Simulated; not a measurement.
**CdO(111) (Fm-3m bulk, slab 12 Å thick): what a tunnelling microscope would see**

The task: relax CdO(111) (Fm-3m bulk, slab 12 Å thick) and compute the vacuum tail of its states by energy, as an STM tip samples it.

Program: an electronic-structure code. Level of theory: DFT PBEsol, scalar-relativistic, plane waves, PAW. These are calculated values, not measurements.

**1. Starting point**

The structure is trigonal, space group P3m1 (No. 156). Conventional cell: a = 3.321 Å, b = 3.321 Å, c = 30.201 Å, α = 90.00°, β = 90.00°, γ = 120.00°. O (site symmetry 3m) is surrounded by 3 Cd at 2.35 Å. Around Cd (site symmetry 3m) lie 6 O at 2.35 Å. O (site symmetry 3m) is surrounded by 6 Cd at 2.35 Å. Only part of the 10 independent sites is listed.

Coordinates:

```cif
data_structure
_symmetry_space_group_name_H-M 'P3m1'
_symmetry_Int_Tables_number 156
_cell_length_a 3.3208
_cell_length_b 3.3208
_cell_length_c 30.2013
_cell_angle_alpha 90.000
_cell_angle_beta 90.000
_cell_angle_gamma 120.000
_cell_volume 288.43
loop_
_atom_site_label
_atom_site_type_symbol
_atom_site_symmetry_multiplicity
_atom_site_Wyckoff_symbol
_atom_site_fract_x
_atom_site_fract_y
_atom_site_fract_z
_atom_site_occupancy
O1 O 1 b 0.33333 0.66667 0.29800 1
Cd1 Cd 1 c 0.66667 0.33333 0.34289 1
O2 O 1 a 0.00000 0.00000 0.38778 1
Cd2 Cd 1 b 0.33333 0.66667 0.43267 1
O3 O 1 c 0.66667 0.33333 0.47756 1
Cd3 Cd 1 a 0.00000 0.00000 0.52244 1
O4 O 1 b 0.33333 0.66667 0.56733 1
Cd4 Cd 1 c 0.66667 0.33333 0.61222 1
O5 O 1 a 0.00000 0.00000 0.65711 1
Cd5 Cd 1 b 0.33333 0.66667 0.70200 1
```

Slab cut from the bulk at the bulk's listed lattice constants, lower half held.

**2. Relaxing the atoms**

input.yaml reads:

```yaml
crystal:
  lattice:
    - [3.32078558, 0.0, 0.0]
    - [-1.66039279, 2.87588467, 0.0]
    - [0.0, 0.0, 30.2013453173]
  atoms:
    - { symbol: O, position: [0.33333333, 0.66666667, 0.29799997] }
    - { symbol: Cd, position: [0.66666667, 0.33333333, 0.34288887] }
    - { symbol: O, position: [0.0, 0.0, 0.38777776] }
    - { symbol: Cd, position: [0.33333333, 0.66666667, 0.43266666] }
    - { symbol: O, position: [0.66666667, 0.33333333, 0.47755555] }
    - { symbol: Cd, position: [0.0, 0.0, 0.52244445] }
    - { symbol: O, position: [0.33333333, 0.66666667, 0.56733334] }
    - { symbol: Cd, position: [0.66666667, 0.33333333, 0.61222224] }
    - { symbol: O, position: [0.0, 0.0, 0.65711113] }
    - { symbol: Cd, position: [0.33333333, 0.66666667, 0.70200003] }
basis:
  ecutwfc: 420
  fft_grid_basis: typed
kpoints:
  mp_grid: { grid: [9, 9, 1] }
hamiltonian:
  xc: pbesol
scf:
  occupations: { method: gaussian, width: 0.05 }
output:
  forces: true
  eigenvalues: true
efield:
  axis: 3
  dipole_correction: true
  ramp_width: 0.04
relax:
  adjacent_minimum: "off"
  f_tol: 0.04
  max_steps: 40
  constraints: [{ sites: [0, 1, 2, 3, 4] }]
```

Run with:

```bash
dft run input.yaml --threads 2 --pin off --max-ram 4423MiB --backend cpu --events-out ev --progress --plain --runs-dir out
```

Output:

```text
Warning: RAYON_NUM_THREADS=2 ignored (pool sized by the plan → 2); use --threads N
Engine: dft, aarch64-unknown-linux-gnu
Pseudopotentials: kind: paw
Pseudopotential: O, paw, valence charge 6, recommended cutoff 420 eV (normal), O.paw
Pseudopotential: Cd, paw, valence charge 20, recommended cutoff 420 eV (normal), Cd.paw
Functional definition: PBEsol
  exchange = pbesol_x
  correlation = pbesol_c
Crystal: 10 atoms, lattice volume = 288.429 Å³
Basis set: ecut = 420 eV, 5741 PW (Γ), exchange–correlation on 48×48×432 points (8 copies of the dense FFT grid, shifted against one another)
Bands: 78, of which v1, the nominal top of the filled ones, is band 65 counted from 1 (64 counted from 0)
Symmetry: 6 space group operations
Space group: P3m1 (ITA 156), of the structure as read, at distance tolerance 6.6e-5 Å
k-points: 12 of 81 (time reversal used)
Non-local potential: O, projectors of the file, l = 0: 2, l = 1: 2, l = 2: 1
Non-local potential: Cd, projectors of the file, l = 0: 3, l = 1: 2, l = 2: 2, l = 3: 1
PAW form: soft (Blöchl's): semilocal exchange-correlation on the pseudo side does not see the compensation charge
PAW frozen core: O, regenerated for the run's functional, and the local potential with it (the file was generated under x = pbe(κ = 0.804, μ = 0.2195149727645171), c = pbe(β = 0.06672455060314922))
PAW frozen core: Cd, regenerated for the run's functional, and the local potential with it (the file was generated under x = pbe(κ = 0.804, μ = 0.2195149727645171), c = pbe(β = 0.06672455060314922))
PAW one-centre angular grid: O, 110 points (default); XC on 64 Gauss nodes
PAW one-centre angular grid: Cd, 590 points (default); XC on 64 Gauss nodes
Initial density: superposition of atomic densities (neutral atoms: chi_scale 0, normalization atom), corrected by the library's trained network
Initial wavefunctions: pseudopotential atomic-orbital guess
Functional: x = pbesol(κ = 0.804, μ = 0.12345679012345678), c = pbesol(β = 0.046)
SCF iter   1: F=—  HF=-43718.961329 eV  |F-HF|=—  |Δ(HF+E_count)|=         —  Δρ=1.26e-2  dr2=3.54e0  ethr=1.77e-3  p=0.221 e·Å  D=1.38e-1 V/Å  ΔV_dip=-4.18 eV  dr2_dipole=2.33e0  V_vac-E_F(+/−)=4.68/8.87 eV  ⟨swp⟩=7.8  Hψ=4038  notcnv=0  defer=35
efield: sawtooth ramp at fractional position 0.9800 (placed from the atoms, in the widest stretch of the axis that holds none; the zero of the levels goes with the place), width 0.0400; the density the first Hamiltonian is built on has a dipole p = 0.221 e·Å; the dipole correction subtracts the counter field D = 1.38e-1 V/Å, which shifts the + side's vacuum level by -4.18 eV against the − side's; the planar-averaged density in the ramp window peaks in size at 1.2e-5 e/Å³
preconditioner: auto → LDOS  [insulator: Δε(μ)=0.066 eV  Ē_g=12.453 eV  σ=0.050 eV  W_gap=0.63  n_scr=76 (ndim 8)  ℏωp=20.7 eV  f_vac=0.513  D(μ)=5.88/eV (n_scr^D=18)  ε∞_Penn≈3.8  β→1.0]
SCF iter   2: F=—  HF=-43718.902875 eV  |F-HF|=—  |Δ(HF+E_count)|=   5.85e-2  Δρ=1.24e-2  dr2=6.74e-1  ethr=1.77e-3  p=0.243 e·Å  D=1.52e-1 V/Å  ΔV_dip=-4.60 eV  dr2_dipole=2.45e-1  V_vac-E_F(+/−)=4.45/9.05 eV  ⟨swp⟩=2.5  Hψ=1407  notcnv=0  defer=66
SCF iter   3: F=—  HF=-43718.826309 eV  |F-HF|=—  |Δ(HF+E_count)|=   7.66e-2  Δρ=4.38e-3  dr2=1.73e-1  ethr=5.19e-4  p=0.244 e·Å  D=1.53e-1 V/Å  ΔV_dip=-4.63 eV  dr2_dipole=9.60e-2  V_vac-E_F(+/−)=4.42/9.04 eV  ⟨swp⟩=2.0  Hψ=1183  notcnv=0  defer=66
SCF iter   4: F=—  HF=-43718.821436 eV  |F-HF|=—  |Δ(HF+E_count)|=   4.87e-3  Δρ=3.12e-3  dr2=1.14e-1  ethr=1.33e-4  p=0.251 e·Å  D=1.58e-1 V/Å  ΔV_dip=-4.76 eV  dr2_dipole=7.40e-2  V_vac-E_F(+/−)=4.34/9.10 eV  ⟨swp⟩=2.2  Hψ=1225  notcnv=0  defer=69
SCF iter   5: F=—  HF=-43718.815878 eV  |F-HF|=—  |Δ(HF+E_count)|=   5.56e-3  Δρ=1.58e-3  dr2=6.28e-2  ethr=8.79e-5  p=0.260 e·Å  D=1.63e-1 V/Å  ΔV_dip=-4.93 eV  dr2_dipole=3.74e-2  V_vac-E_F(+/−)=4.20/9.12 eV  ⟨swp⟩=2.0  Hψ=958  notcnv=0  defer=69
SCF iter   6: F=—  HF=-43718.813408 eV  |F-HF|=—  |Δ(HF+E_count)|=   2.47e-3  Δρ=1.16e-3  dr2=7.69e-3  ethr=4.83e-5  p=0.269 e·Å  D=1.68e-1 V/Å  ΔV_dip=-5.09 eV  dr2_dipole=1.38e-3  V_vac-E_F(+/−)=4.08/9.17 eV  ⟨swp⟩=2.0  Hψ=968  notcnv=0  defer=71
SCF iter   7: F=—  HF=-43718.813302 eV  |F-HF|=—  |Δ(HF+E_count)|=   1.07e-4  Δρ=9.93e-4  dr2=4.50e-3  ethr=5.92e-6  p=0.268 e·Å  D=1.68e-1 V/Å  ΔV_dip=-5.08 eV  dr2_dipole=1.96e-4  V_vac-E_F(+/−)=4.08/9.17 eV  ⟨swp⟩=1.8  Hψ=1176  notcnv=0  defer=72
SCF iter   8: F=—  HF=-43718.813491 eV  |F-HF|=—  |Δ(HF+E_count)|=   1.89e-4  Δρ=1.37e-3  dr2=5.32e-2  ethr=3.46e-6  p=0.270 e·Å  D=1.69e-1 V/Å  ΔV_dip=-5.12 eV  dr2_dipole=3.95e-2  V_vac-E_F(+/−)=4.06/9.17 eV  ⟨swp⟩=1.7  Hψ=904  notcnv=0  defer=72  recentre
SCF iter   9: F=—  HF=-43718.813195 eV  |F-HF|=—  |Δ(HF+E_count)|=   2.96e-4  Δρ=4.29e-4  dr2=7.29e-3  ethr=3.46e-6  p=0.267 e·Å  D=1.68e-1 V/Å  ΔV_dip=-5.06 eV  dr2_dipole=3.93e-3  V_vac-E_F(+/−)=4.10/9.16 eV  ⟨swp⟩=1.4  Hψ=870  notcnv=0  defer=72
SCF iter  10: F=—  HF=-43718.813344 eV  |F-HF|=—  |Δ(HF+E_count)|=   1.49e-4  Δρ=1.09e-3  dr2=3.96e-2  ethr=3.46e-6  p=0.270 e·Å  D=1.69e-1 V/Å  ΔV_dip=-5.11 eV  dr2_dipole=2.96e-2  V_vac-E_F(+/−)=4.06/9.17 eV  ⟨swp⟩=1.4  Hψ=875  notcnv=0  defer=72  recentre
SCF iter  11: F=—  HF=-43718.813365 eV  |F-HF|=—  |Δ(HF+E_count)|=   2.12e-5  Δρ=1.10e-3  dr2=4.48e-2  ethr=3.46e-6  p=0.270 e·Å  D=1.69e-1 V/Å  ΔV_dip=-5.11 eV  dr2_dipole=3.38e-2  V_vac-E_F(+/−)=4.06/9.17 eV  ⟨swp⟩=1.0  Hψ=877  notcnv=0  defer=72
SCF iter  12: F=—  HF=-43718.813012 eV  |F-HF|=—  |Δ(HF+E_count)|=   3.53e-4  Δρ=2.40e-4  dr2=1.46e-3  ethr=3.46e-6  p=0.268 e·Å  D=1.68e-1 V/Å  ΔV_dip=-5.08 eV  dr2_dipole=1.07e-3  V_vac-E_F(+/−)=4.08/9.16 eV  ⟨swp⟩=1.4  Hψ=877  notcnv=0  defer=73
SCF iter  13: F=—  HF=-43718.813010 eV  |F-HF|=—  |Δ(HF+E_count)|=   1.51e-6  Δρ=1.23e-4  dr2=6.01e-4  ethr=1.13e-6  p=0.268 e·Å  D=1.68e-1 V/Å  ΔV_dip=-5.08 eV  dr2_dipole=4.48e-4  V_vac-E_F(+/−)=4.08/9.16 eV  ⟨swp⟩=1.3  Hψ=871  notcnv=0  defer=73
SCF iter  14: F=-43718.812986 eV  HF=-43718.813008 eV  |F-HF|=2.19e-5  |Δ(HF+E_count)|=   2.39e-6  Δρ=3.44e-5  dr2=1.58e-5  ethr=3.08e-8  p=0.268 e·Å  D=1.68e-1 V/Å  ΔV_dip=-5.07 eV  dr2_dipole=8.41e-6  V_vac-E_F(+/−)=4.08/9.16 eV  ⟨swp⟩=15.8  Hψ=4834  notcnv=0
SCF 1 converged in 14 iterations: F = -43718.812986 eV  dr2 = 1.58e-5
relax step   1: F+E_penalty+E_count = -43718.81298615 eV  Δ(F+E_penalty+E_count) = +0.000e0 eV  max|allowed force component| = 5.939e-1 eV/Å  Δτ_max = 0.0000 Å  (14 SCF iters, dr2 threshold 4.00e-5 eV, accepted)
[... 16 lines left out ...]
relax step   2: F+E_penalty+E_count = -43718.84521910 eV  Δ(F+E_penalty+E_count) = -3.223e-2 eV  max|allowed force component| = 2.316e-1 eV/Å  Δτ_max = 0.0504 Å  (10 SCF iters, dr2 threshold 2.20e-5 eV, accepted)
[... 20 lines left out ...]
relax step   3: F+E_penalty+E_count = -43718.84947416 eV  Δ(F+E_penalty+E_count) = -4.255e-3 eV  max|allowed force component| = 1.082e-1 eV/Å  Δτ_max = 0.0356 Å  (15 SCF iters, dr2 threshold 3.35e-6 eV, accepted)
[... 11 lines left out ...]
relax step   4: F+E_penalty+E_count = -43718.85149810 eV  Δ(F+E_penalty+E_count) = -2.024e-3 eV  max|allowed force component| = 3.975e-2 eV/Å  Δτ_max = 0.0217 Å  (8 SCF iters, dr2 threshold 1.78e-6 eV, accepted)
[... 10 lines left out ...]
relax step   5: F+E_penalty+E_count = -43718.85149900 eV  Δ(F+E_penalty+E_count) = -8.994e-7 eV  max|allowed force component| = 3.976e-2 eV/Å  Δτ_max = 0.0000 Å  (6 SCF iters, accepted)
SCF converged after 6 iterations
Free energy (F): -43718.851499 eV
Harris-Foulkes:  -43718.851499 eV  (|F-HF|=2.68e-8)
Internal energy: -43718.840162 eV  (E = F + TS)
E sigma→0 (E₀):  -43718.845830 eV
Entropy (-TS):   -0.011337 eV (-1.134 meV/atom)
Fermi energy:    2.234026 eV
Dipole field:    D = 0.158312 V/Å  (p = 0.252342 e·Å, saw-weighted, corrected)
Work function:   Φ+ = 4.3885 eV   Φ− = 9.1697 eV
Levels:          The Fermi level and band energies are counted from a zero that moves with the ramp; work functions are not
--- Per-component energies (eV) ---
  E_band       = -3214.670653
  E_kinetic    = 3386.064692
  E_local      = -263411.414718  (includes V_loc(G=0)·N_el)
  E_nonlocal   = 434.038536
  E_hartree    = 130416.871660
  E_xc         = -1235.548467
  E_vxc        = -1564.719689  (∫ρ·V_xc dr)
  E_paw        = -20835.384049  (= ΣΔE_a)
  E_vpaw       = -2885.191958  (= ΣTr[D̂ρ^β])
  E_aug_tail   = 0.011697  (compensation charges beyond the density's cutoff)
  E_efield     = 0.019974  (sawtooth field / dipole correction)
  E_vefield    = -7.137777  (∫n·V_field dr)
  E_ewald      = 107524.614275
  E_core_change = 1.886238  (= ΣΔE_core)
  E_smearing   = -0.011337  (= −TS)
  E_closure    = -0.000000  (closes the sum)
  Σ components = -43718.851499   (vs F -43718.851499, Δ=0.00e0)
--- Forces (eV/Å), atoms counted from 1 ---
  atom   1  O      0.00000000    -0.00000000     1.87919754
  atom   2  Cd    -0.00000000     0.00000000    -2.13166758
  atom   3  O      0.00000000     0.00000000     0.52599022
  atom   4  Cd     0.00000000     0.00000000    -0.56912175
  atom   5  O     -0.00000000     0.00000000     0.29417364
  atom   6  Cd    -0.00000000    -0.00000000     0.00476054
  atom   7  O      0.00000000     0.00000000    -0.01650480
  atom   8  Cd     0.00000000     0.00000000     0.03976002
  atom   9  O      0.00000000     0.00000000    -0.03152759
  atom  10  Cd     0.00000000    -0.00000000     0.00485662
  max |Σ_I F_I| component: 8.31e-5 eV/Å
--- Band table (eV; the first three rows and the last of 12) ---
  k-point 0: bands = ["-99.9117", "-99.2470", "-99.0245", "-98.6430", "-97.9694", "-61.0204", "-61.0066", "-61.0066", "-60.3741", "-60.3657", "-60.3657", "-60.1531", "-60.1436", "-60.1436", "-59.7720", "-59.7613", "-59.7613", "-59.0817", "-59.0817", "-59.0640", "-16.1580", "-15.8302", "-15.5153", "-15.0044", "-13.3885", "-6.5967", "-6.3423", "-6.3423", "-6.1746", "-5.9717", "-5.9717", "-5.8436", "-5.8436", "-5.7790", "-5.5972", "-5.5972", "-5.3760", "-5.3760", "-5.3539", "-5.1870", "-5.1870", "-5.0653", "-5.0653", "-4.7104", "-4.7104", "-4.5487", "-4.4402", "-4.4402", "-3.9316", "-3.9316", "-3.0164", "-2.4141", "-1.8321", "-1.0554", "-0.0917", "-0.0917", "-0.0266", "0.3864", "0.3864", "0.8401", "0.8401", "0.9151", "1.3247", "1.3247", "2.1845", "2.4828", "2.4828", "3.4236", "4.4239", "5.1886", "6.4592", "7.5300", "7.7453", "9.0231", "9.8801", "10.9126", "11.4345", "11.9800"]
[... 3 lines left out ...]
--- Relaxed structure (5 steps of the walk, 5 accepted, 0 SCFs on fresh bases) ---
  F+E_penalty+E_count = -43718.85149900 eV   max|allowed force component| = 3.976e-2 eV/Å
  atoms:
    - { symbol: O, position: [0.3333333333333333, 0.6666666666666666, 0.29799996999999995] }
    - { symbol: Cd, position: [0.6666666666666666, 0.3333333333333333, 0.34288887] }
    - { symbol: O, position: [-2.5905203863114703e-17, -3.848773162511497e-17, 0.38777776] }
    - { symbol: Cd, position: [0.3333333333333333, 0.6666666666666666, 0.4326666599999999] }
    - { symbol: O, position: [0.6666666666666666, 0.3333333333333333, 0.47755554999999994] }
    - { symbol: Cd, position: [-2.5905203863114863e-17, -3.8487731625115205e-17, 0.5209940463700972] }
    - { symbol: O, position: [0.3333333333333333, 0.6666666666666666, 0.5680319223213074] }
    - { symbol: Cd, position: [0.6666666666666666, 0.3333333333333333, 0.6104245894596196] }
    - { symbol: O, position: [-2.590520386311482e-17, -3.84877316251152e-17, 0.6582477083229691] }
    - { symbol: Cd, position: [0.3333333333333333, 0.6666666666666666, 0.7012035412776056] }
```

Wall time 1.8 min (2 threads of Arm Neoverse V1, shared host); peak memory 0.68 GiB.

Relaxation path:

| step | energy from step 1 (eV/cell) | largest force component (eV/Å) |
| --- | --- | --- |
| 1 | 0.0000 | 0.5939 |
| 2 | -0.0322 | 0.2316 |
| 3 | -0.0365 | 0.1082 |
| 4 | -0.0385 | 0.0397 |
| 5 | -0.0385 | 0.0398 |

Step 1 is the start.

The cell repeats along c, and a dipole correction in the vacuum removes the field between the copies.

Atoms 1, 2, 3, 4, 5, counted from 1, stay fixed.

Read from this run: work function 4.39 eV (top face), 9.17 eV (bottom face); dipole along +c 0.252 e·Å per cell.

(Part 1 of 2 ends here.)
